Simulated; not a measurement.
# Al2O3: a Al vacancy

What does a Al vacancy do to the electrons of Al2O3 (C2/c host)? The defect is relaxed in a supercell and its densities are compared with the perfect crystal's.

Method: DFT PBE, scalar-relativistic, plane waves, PAW.

### Step 1. The system as given

The structure is monoclinic, space group C2/c (No. 15). The conventional cell has a = 8.867 Å, b = 5.740 Å, c = 5.146 Å, α = 90.00°, β = 115.17°, γ = 90.00°. Al (site symmetry 1) has 5 O at 1.78 to 2.02 Å in its first shell of neighbours. O (site symmetry 1) is surrounded by 3 Al at 1.78 to 1.89 Å. Around O (site symmetry 2) lie 4 Al at 1.88 to 2.02 Å.

Coordinates:

```
CELL_PARAMETERS angstrom
2.18855 -5.73979 -4.65786
2.18855 5.73979 -4.65786
6.67840 0.00000 4.65786
ATOMIC_POSITIONS crystal
Al 0.74585 0.83847 0.16536
Al 0.24585 0.33847 0.16536
Al 0.74585 0.33847 0.66536
Al 0.24585 0.83847 0.66536
Al 0.25415 0.16153 0.83464
Al 0.75415 0.66153 0.83464
Al 0.25415 0.66153 0.33464
Al 0.75415 0.16153 0.33464
Al 0.08847 0.99585 0.16536
Al 0.58847 0.49585 0.16536
Al 0.08847 0.49585 0.66536
Al 0.58847 0.99585 0.66536
Al 0.91153 0.00415 0.83464
Al 0.41153 0.50415 0.83464
Al 0.91153 0.50415 0.33464
Al 0.41153 0.00415 0.33464
O 0.91283 0.01887 0.28665
O 0.41283 0.51887 0.28665
O 0.91283 0.51887 0.78665
O 0.41283 0.01887 0.78665
O 0.89632 0.35368 0.50000
O 0.39632 0.85368 0.50000
O 0.89632 0.85368 0.00000
O 0.39632 0.35368 0.00000
O 0.23113 0.33717 0.71335
O 0.73113 0.83717 0.71335
O 0.23113 0.83717 0.21335
O 0.73113 0.33717 0.21335
O 0.08717 0.98113 0.71335
O 0.58717 0.48113 0.71335
O 0.08717 0.48113 0.21335
O 0.58717 0.98113 0.21335
O 0.10368 0.64632 0.50000
O 0.60368 0.14632 0.50000
O 0.10368 0.14632 0.00000
O 0.60368 0.64632 0.00000
O 0.76887 0.66283 0.28665
O 0.26887 0.16284 0.28665
O 0.76887 0.16283 0.78665
O 0.26887 0.66283 0.78665
```

The runs take a perfect supercell of 40 atoms; the defect goes to fractional position (0.746, 0.839, 0.165).

### Step 2. The perfect supercell

Contents of input.yaml:

```yaml
crystal:
  lattice:
    - [2.188552, -5.739793, -4.657857]
    - [2.188552, 5.739793, -4.657857]
    - [6.678403, 0.0, 4.657857]
  atoms:
    - { symbol: Al, position: [0.745852, 0.838466, 0.165362] }
    - { symbol: Al, position: [0.245852, 0.338466, 0.165362] }
    - { symbol: Al, position: [0.745852, 0.338466, 0.665362] }
    - { symbol: Al, position: [0.245852, 0.838466, 0.665362] }
    - { symbol: Al, position: [0.254148, 0.161534, 0.834638] }
    - { symbol: Al, position: [0.754147, 0.661534, 0.834638] }
    - { symbol: Al, position: [0.254146, 0.661533, 0.334637] }
    - { symbol: Al, position: [0.754147, 0.161533, 0.334637] }
    - { symbol: Al, position: [0.088466, 0.995853, 0.165362] }
    - { symbol: Al, position: [0.588466, 0.495852, 0.165362] }
    - { symbol: Al, position: [0.088466, 0.495853, 0.665362] }
    - { symbol: Al, position: [0.588466, 0.995852, 0.665362] }
    - { symbol: Al, position: [0.911534, 0.004148, 0.834638] }
    - { symbol: Al, position: [0.411534, 0.504148, 0.834638] }
    - { symbol: Al, position: [0.911533, 0.504147, 0.334637] }
    - { symbol: Al, position: [0.411533, 0.004147, 0.334637] }
    - { symbol: O, position: [0.912834, 0.018866, 0.286654] }
    - { symbol: O, position: [0.412834, 0.518866, 0.286654] }
    - { symbol: O, position: [0.912834, 0.518866, 0.786654] }
    - { symbol: O, position: [0.412834, 0.018866, 0.786654] }
    - { symbol: O, position: [0.896321, 0.353679, 0.5] }
    - { symbol: O, position: [0.396321, 0.853679, 0.5] }
    - { symbol: O, position: [0.896321, 0.853679, 0.0] }
    - { symbol: O, position: [0.396321, 0.353679, 0.0] }
    - { symbol: O, position: [0.231133, 0.337166, 0.713346] }
    - { symbol: O, position: [0.731134, 0.837166, 0.713346] }
    - { symbol: O, position: [0.231134, 0.837166, 0.213346] }
    - { symbol: O, position: [0.731133, 0.337166, 0.213346] }
    - { symbol: O, position: [0.087166, 0.981134, 0.713346] }
    - { symbol: O, position: [0.587165, 0.481134, 0.713346] }
    - { symbol: O, position: [0.087165, 0.481134, 0.213346] }
    - { symbol: O, position: [0.587166, 0.981134, 0.213346] }
    - { symbol: O, position: [0.103679, 0.646321, 0.5] }
    - { symbol: O, position: [0.603679, 0.146321, 0.5] }
    - { symbol: O, position: [0.103679, 0.146321, 0.0] }
    - { symbol: O, position: [0.603679, 0.646321, 0.0] }
    - { symbol: O, position: [0.768867, 0.662834, 0.286654] }
    - { symbol: O, position: [0.268866, 0.162835, 0.286654] }
    - { symbol: O, position: [0.768866, 0.162834, 0.786654] }
    - { symbol: O, position: [0.268867, 0.662835, 0.786654] }
basis:
  ecutwfc: 420
  fft_grid_basis: typed
kpoints:
  mp_grid: { grid: [2, 2, 2] }
hamiltonian:
  xc: pbe
  pseudopotentials: { kind: paw }
scf:
  occupations: { method: gaussian, width: 0.05 }
output:
  forces: true
  stress: false
  eigenvalues: true
  bader: false
  write_density: true
  volumetric_format: npy
```

The run is started by

```console
$ dft run input.yaml --threads 4 --pin off --max-ram 10240MiB --backend cpu --events-out ev --progress --plain --runs-dir out
```

Log, shortened:

```text
Warning: the atoms were moved onto the symmetric positions of the space group found under crystal.symmetry.tolerance 1.0e-5 (fractional; no operation is sought that the atoms, as they stand in a round, miss by more than twice it, and no atom is moved by as much as it), and the run uses [...]
Warning: RAYON_NUM_THREADS=4 ignored (pool sized by the plan → 4); use --threads N
[...]
Pseudopotentials: kind: paw
Pseudopotential: Al, paw, valence charge 3, recommended cutoff 420 eV (normal), Al.paw
Pseudopotential: O, paw, valence charge 6, recommended cutoff 420 eV (normal), O.paw
Functional definition: PBE
[...]
Crystal: 40 atoms, lattice volume = 474.118 Å³
Basis set: ecut = 420 eV, 9289 PW (Γ), exchange–correlation on 108×108×120 points (8 copies of the dense FFT grid, shifted against one another)
[...]
SCF iter   1: F=—  HF=-22274.656165 eV  |F-HF|=—  |Δ(HF+E_count)|=         —  Δρ=2.27e-3  dr2=1.65e-2  ethr=1.77e-3  ⟨swp⟩=6.0  Hψ=3679  notcnv=0  defer=114
[...]
SCF iter   8: F=-22274.665474 eV  HF=-22274.665474 eV  |F-HF|=3.09e-9  |Δ(HF+E_count)|=   1.07e-7  Δρ=8.13e-7  dr2=2.61e-9  ethr=5.21e-11  ⟨swp⟩=10.3  Hψ=2800  notcnv=0
[...]
SCF converged after 8 iterations
Free energy (F): -22274.665474 eV
[...]
E sigma→0 (E₀):  -22274.665474 eV
Fermi energy:    5.897344 eV
[...]
--- Forces (eV/Å), atoms counted from 1 ---
  atom   1  Al    -0.00792429    -0.03826795    -0.01794968
  atom   2  Al    -0.00792429    -0.03826795    -0.01794968
  atom   3  Al    -0.00792429    -0.03826795    -0.01794968
  atom   4  Al    -0.00792429    -0.03826795    -0.01794968
  atom   5  Al     0.00792429     0.03826795     0.01794968
  atom   6  Al     0.00792429     0.03826795     0.01794968
  atom   7  Al     0.00792429     0.03826795     0.01794968
  atom   8  Al     0.00792429     0.03826795     0.01794968
[...]
--- Band table (eV; the first three rows and the last of 6) ---
[...]
```

Wall time 5.5 s (4 threads of Arm Neoverse V1, shared host); peak memory 1.6 GiB.

### Step 3. Relaxing the defect cell

Atoms within 3.2 Å of the site are nudged at random by about 0.03 Å, and the nearest get small starting moments, so that symmetry and spin can break.

Contents of input.yaml:

```yaml
crystal:
  lattice:
    - [2.188552, -5.739793, -4.657857]
    - [2.188552, 5.739793, -4.657857]
    - [6.678403, 0.0, 4.657857]
  atoms:
    - { symbol: Al, position: [0.245852, 0.338466, 0.165362] }
    - { symbol: Al, position: [0.745852, 0.338466, 0.665362] }
    - { symbol: Al, position: [0.245852, 0.838466, 0.665362] }
    - { symbol: Al, position: [0.254148, 0.161534, 0.834638] }
    - { symbol: Al, position: [0.756818541, 0.6645027189, 0.8360737231] }
    - { symbol: Al, position: [0.254146, 0.661533, 0.334637] }
    - { symbol: Al, position: [0.7579481897, 0.1624365559, 0.3398088217] }
    - { symbol: Al, position: [0.0881957788, 1.0022295627, 0.1683726346] }
    - { symbol: Al, position: [0.5900563552, 0.4959263381, 0.1655834662] }
    - { symbol: Al, position: [0.088466, 0.495853, 0.665362] }
    - { symbol: Al, position: [0.588466, 0.995852, 0.665362] }
    - { symbol: Al, position: [0.911534, 0.004148, 0.834638] }
    - { symbol: Al, position: [0.411534, 0.504148, 0.834638] }
    - { symbol: Al, position: [0.911533, 0.504147, 0.334637] }
    - { symbol: Al, position: [0.411533, 0.004147, 0.334637] }
    - { symbol: O, position: [0.9143293053, 0.013833351, 0.2907513134], spin: 0.5 }
    - { symbol: O, position: [0.412834, 0.518866, 0.286654] }
    - { symbol: O, position: [0.912834, 0.518866, 0.786654] }
    - { symbol: O, position: [0.412834, 0.018866, 0.786654] }
    - { symbol: O, position: [0.896321, 0.353679, 0.5] }
    - { symbol: O, position: [0.396321, 0.853679, 0.5] }
    - { symbol: O, position: [0.8906039121, 0.8552535027, 2.46655e-05], spin: 0.5 }
    - { symbol: O, position: [0.396321, 0.353679, 0.0] }
    - { symbol: O, position: [0.231133, 0.337166, 0.713346] }
    - { symbol: O, position: [0.731134, 0.837166, 0.713346] }
    - { symbol: O, position: [0.231134, 0.837166, 0.213346] }
    - { symbol: O, position: [0.731133, 0.337166, 0.213346] }
    - { symbol: O, position: [0.087166, 0.981134, 0.713346] }
    - { symbol: O, position: [0.587165, 0.481134, 0.713346] }
    - { symbol: O, position: [0.087165, 0.481134, 0.213346] }
    - { symbol: O, position: [0.5880846192, 0.9781981203, 0.2144339492], spin: 0.5 }
    - { symbol: O, position: [0.103679, 0.646321, 0.5] }
    - { symbol: O, position: [0.603679, 0.146321, 0.5] }
    - { symbol: O, position: [0.103679, 0.146321, 0.0] }
    - { symbol: O, position: [0.5995020044, 0.644844715, -0.0004776945] }
    - { symbol: O, position: [0.7689118993, 0.6722269297, 0.2904859028], spin: 0.5 }
    - { symbol: O, position: [0.268866, 0.162835, 0.286654] }
    - { symbol: O, position: [0.768866, 0.162834, 0.786654] }
    - { symbol: O, position: [0.268867, 0.662835, 0.786654] }
magnetization:
  spin_polarized: true
basis:
  ecutwfc: 420
  fft_grid_basis: typed
kpoints:
  mp_grid: { grid: [2, 2, 2] }
hamiltonian:
  xc: pbe
  pseudopotentials: { kind: paw }
scf:
  occupations: { method: gaussian, width: 0.05 }
output:
  forces: true
  stress: false
  eigenvalues: false
  bader: false
  write_density: false
  volumetric_format: npy
  populations: true
relax:
  adjacent_minimum: "off"
  max_steps: 30
  f_tol: 0.05
```

The run is started by

```console
$ dft run input.yaml --threads 4 --pin off --max-ram 10240MiB --backend cpu --events-out ev --progress --plain --runs-dir out
```

Log:

```text
settings of this run that can trade accuracy for cost: output.eigenvalues: false. Do not mix this run's numbers with those of runs without the same settings; the input reference describes each key
Warning: RAYON_NUM_THREADS=4 ignored (pool sized by the plan → 4); use --threads N
Engine: dft, aarch64-unknown-linux-gnu
[... 4 set-up lines as earlier in the session ...]
  parameter kappa = 0.804
  parameter beta = 0.06672455060314922
  exchange = pbe_x(kappa = kappa, mu = beta*pi^2/3)
  correlation = pbe_c(beta = beta)
Crystal: 39 atoms, lattice volume = 474.118 Å³
Basis set: ecut = 420 eV, 9289 PW (Γ), exchange–correlation on 108×108×120 points (8 copies of the dense FFT grid, shifted against one another)
Bands: 135, of which v1, the nominal top of the filled ones, is band 95 counted from 1 (94 counted from 0)
Symmetry: 1 space group operations
Space group: P1 (ITA 1), of the structure as read, at distance tolerance 7.8e-5 Å
Magnetic group: BNS 1.1 (UNI 1), of the structure as read, at distance tolerance 7.8e-5 Å
k-points: 8
Non-local potential: Al, projectors of the file, l = 0: 2, l = 1: 2, l = 2: 1
Non-local potential: O, projectors of the file, l = 0: 2, l = 1: 2, l = 2: 1
PAW form: soft (Blöchl's): semilocal exchange-correlation on the pseudo side does not see the compensation charge
PAW one-centre angular grid: Al, 110 points (default); XC on 64 Gauss nodes
PAW one-centre angular grid: O, 110 points (default); XC on 64 Gauss nodes
Initial density: superposition of atomic densities (chi_scale 0.1, normalization cell, long waves kept (reshape's long-wave potential 0.23 eV rms))
Starting moments: Σ|m| = 2 μB on 4 of 39 sites
Initial wavefunctions: pseudopotential atomic-orbital guess
Functional: x = pbe(κ = 0.804, μ = 0.2195149727645171), c = pbe(β = 0.06672455060314922)
SCF iter   1: F=—  HF=-21742.915566 eV  |F-HF|=—  |Δ(HF+E_count)|=         —  Δρ=6.42e-2 (↑5.87e-2 ↓6.42e-2)  dr2=6.94e1  dr2_m=1.34e0  M=3.000 μB ∫|m|=3.066 μB  β_m=0.30  ethr=3.10e-3  ⟨swp⟩=6.0  Hψ=9173  notcnv=0  defer=295
preconditioner: auto → Resta (q_TF=auto, 2.341 Å⁻¹)  ε∞=3.0  [insulator: Δε(μ)=0.099 eV  Ē_g=16.660 eV  σ=0.050 eV  W_gap=0.84  n_scr=98 (ndim 8)  ℏωp=23.4 eV  f_vac=0.012  D(μ)=2.33/eV (n_scr^D=6)  ε∞_Penn≈3.0]
spin=Collinear: Resta preconditioning applied to the charge; magnetization (m = ρ↑ − ρ↓) channel mixes plain (no charge-response kernel on spin).
SCF iter   2: F=—  HF=-21728.060728 eV  |F-HF|=—  |Δ(HF+E_count)|=    1.49e1  Δρ=3.90e-2 (↑2.88e-2 ↓3.90e-2)  dr2=2.42e1  dr2_m=4.60e-1  M=1.552 μB ∫|m|=1.814 μB  β_m=0.30  ethr=3.10e-3  ⟨swp⟩=2.8  Hψ=4153  notcnv=0  defer=556
preconditioner: auto → Kerker (q_TF=auto, 2.341 Å⁻¹)  [metal: Δε(μ)=0.008 eV  Ē_g=15.980 eV  σ=0.050 eV  W_gap=0.09  n_scr=98 (ndim 8)  ℏωp=23.4 eV  f_vac=0.017  D(μ)=17.72/eV (n_scr^D=142)]
spin=Collinear: Kerker preconditioning applied to the charge; magnetization (m = ρ↑ − ρ↓) channel mixes plain (no charge-response kernel on spin).
SCF iter   3: F=—  HF=-21726.055621 eV  |F-HF|=—  |Δ(HF+E_count)|=    2.01e0  Δρ=3.29e-2 (↑2.05e-2 ↓3.29e-2)  dr2=1.21e1  dr2_m=8.07e-1  M=3.000 μB ∫|m|=3.080 μB  β_m=0.30  ethr=3.10e-3  ⟨swp⟩=2.4  Hψ=3756  notcnv=0  defer=550
SCF iter   4: F=—  HF=-21724.447723 eV  |F-HF|=—  |Δ(HF+E_count)|=    1.61e0  Δρ=2.00e-2 (↑1.44e-2 ↓2.00e-2)  dr2=3.30e0  dr2_m=2.66e-1  M=3.000 μB ∫|m|=3.076 μB  β_m=0.30  ethr=3.10e-3  ⟨swp⟩=2.1  Hψ=2837  notcnv=0  defer=550
SCF iter   5: F=—  HF=-21724.726987 eV  |F-HF|=—  |Δ(HF+E_count)|=   2.79e-1  Δρ=3.30e-2 (↑2.17e-2 ↓3.30e-2)  dr2=1.52e1  dr2_m=6.42e-1  M=1.078 μB ∫|m|=1.636 μB  β_m=0.30  ethr=1.75e-3  ⟨swp⟩=2.2  Hψ=3225  notcnv=0  defer=552
[... 106 lines left out ...]
    - { symbol: Al, position: [0.25573598720544855, 0.6615489663132461, 0.3359138284032816] }
    - { symbol: Al, position: [0.7479161411149636, 0.16208356335278515, 0.33082706198447864] }
    - { symbol: Al, position: [0.08141608935947175, 0.987812003169974, 0.1614928996006874] }
    - { symbol: Al, position: [0.5830172419794798, 0.5078186975831326, 0.15716238866898383] }
    - { symbol: Al, position: [0.08307177675252023, 0.4992588562777702, 0.66889176540144] }
    - { symbol: Al, position: [0.5919984237222947, 0.9930555859960382, 0.6706191983630545] }
    - { symbol: Al, position: [0.919462473333387, 0.008956980118397677, 0.8369634392176681] }
    - { symbol: Al, position: [0.4082442375458885, 0.4994952707012282, 0.8296977609044248] }
    - { symbol: Al, position: [0.9210197348881983, 0.5051655651169527, 0.34182990155340665] }
    - { symbol: Al, position: [0.40981144560546245, 0.004470159001616059, 0.3375980311277191] }
    - { symbol: O, position: [0.9258763196614672, 0.041405045851767436, 0.30165952641242755] }
    - { symbol: O, position: [0.40995859822423436, 0.5186152080703021, 0.2820617463162225] }
    - { symbol: O, position: [0.8994029594457211, 0.520569319885525, 0.7853873084680902] }
    - { symbol: O, position: [0.4146466368919697, 0.020695206111269793, 0.788466995625498] }
    - { symbol: O, position: [0.8947931626040199, 0.3540330555841095, 0.5009179434832529] }
    - { symbol: O, position: [0.3988772373888364, 0.851203171804626, 0.5030583734066727] }
    - { symbol: O, position: [0.9299894641893645, 0.8589821408603511, -0.004218846946917099] }
    - { symbol: O, position: [0.39161797641733176, 0.351232831576681, -0.002554953903300794] }
    - { symbol: O, position: [0.22231228530700267, 0.3368192036267683, 0.7122342176749054] }
    - { symbol: O, position: [0.7317960079498163, 0.8352242943598854, 0.7242569920903541] }
    - { symbol: O, position: [0.2327307823002014, 0.8380208192517178, 0.21821697002824011] }
    - { symbol: O, position: [0.7259697302065644, 0.3474849998724332, 0.21372031585533405] }
    - { symbol: O, position: [0.09031397734295976, 0.9838656022634206, 0.7100779331308122] }
    - { symbol: O, position: [0.5611881925932175, 0.4506906622836329, 0.6866537090285468] }
    - { symbol: O, position: [0.08662848817093113, 0.4811121215942826, 0.21286583417293697] }
    - { symbol: O, position: [0.5826782896129563, 1.0032095085761847, 0.20567615792583638] }
    - { symbol: O, position: [0.10411467096442667, 0.6452419108424521, 0.5012713545607538] }
    - { symbol: O, position: [0.6033724929906048, 0.1416507089705671, 0.5013568719515804] }
    - { symbol: O, position: [0.10535537445715541, 0.152681366365287, 0.0004245462495598151] }
    - { symbol: O, position: [0.6031655963343148, 0.6151755942765194, -0.027365131751052985] }
    - { symbol: O, position: [0.7597638679928216, 0.6446899238622565, 0.30041673453072104] }
    - { symbol: O, position: [0.2637942433721848, 0.16220224246823933, 0.2895648774341458] }
    - { symbol: O, position: [0.773103736094948, 0.1631456934812986, 0.7862774201014919] }
    - { symbol: O, position: [0.26516585314599406, 0.6620483344462713, 0.7889801690479455] }
--- Löwdin populations: 39 sites ---
  site symbol       q [e]    m [muB]
     0     Al      1.6391    -0.0022
     1     Al      1.6399    -0.0139
     2     Al      1.6371    -0.0006
     3     Al      1.6397    -0.0013
     4     Al      1.5925    -0.0088
     5     Al      1.6343    -0.0009
     6     Al      1.6426    -0.0301
     7     Al      1.6290    -0.0143
     8     Al      1.6216    -0.0179
     9     Al      1.6342    -0.0017
    10     Al      1.6285    -0.0019
    11     Al      1.6340    -0.0015
    12     Al      1.6352    -0.0140
    13     Al      1.6465    -0.0201
    14     Al      1.6458    -0.0078
    15      O      6.5941     0.5927
    16      O      6.8454     0.0155
    17      O      6.8281     0.0485
    18      O      6.8440     0.0087
    19      O      6.8102     0.0218
    20      O      6.8060     0.0032
    21      O      6.8311     0.0430
    22      O      6.8169     0.0044
    23      O      6.8287     0.0481
    24      O      6.8488     0.0153
    25      O      6.8514     0.0065
    26      O      6.7177     0.3094
    27      O      6.8471     0.0084
    28      O      6.6265     0.5173
    29      O      6.8512     0.0036
    30      O      6.6354     0.5329
    31      O      6.8108     0.0014
    32      O      6.7867     0.0697
    33      O      6.8144     0.0036
    34      O      6.7870     0.1371
    35      O      6.5748     0.6499
    36      O      6.8105     0.0978
    37      O      6.8494     0.0066
    38      O      6.8442     0.0040
  spilling = 0.008676 (of n_electrons = 189.000000)
settings of this run that can trade accuracy for cost: output.eigenvalues: false. Do not mix this run's numbers with those of runs without the same settings; the input reference describes each key
```

It took 4.4 min on 4 threads of Arm Neoverse V1, shared host; peak memory 2 GiB.

```tsv
step	energy from step 1 (eV)	largest force component (eV/Å)
1	0.000	1.698
2	-0.630	1.546
3	-1.116	0.592
4	-0.972	0.997
5	-1.275	0.377
6	-1.307	0.267
7	-1.325	0.162
8	-1.330	0.098
9	-1.335	0.089
10	-1.335	0.094
11	-1.335	0.089
12	-1.335	0.094
13	-1.338	0.030
14	-1.338	0.030
```

(Part 1 of 4 ends here.)
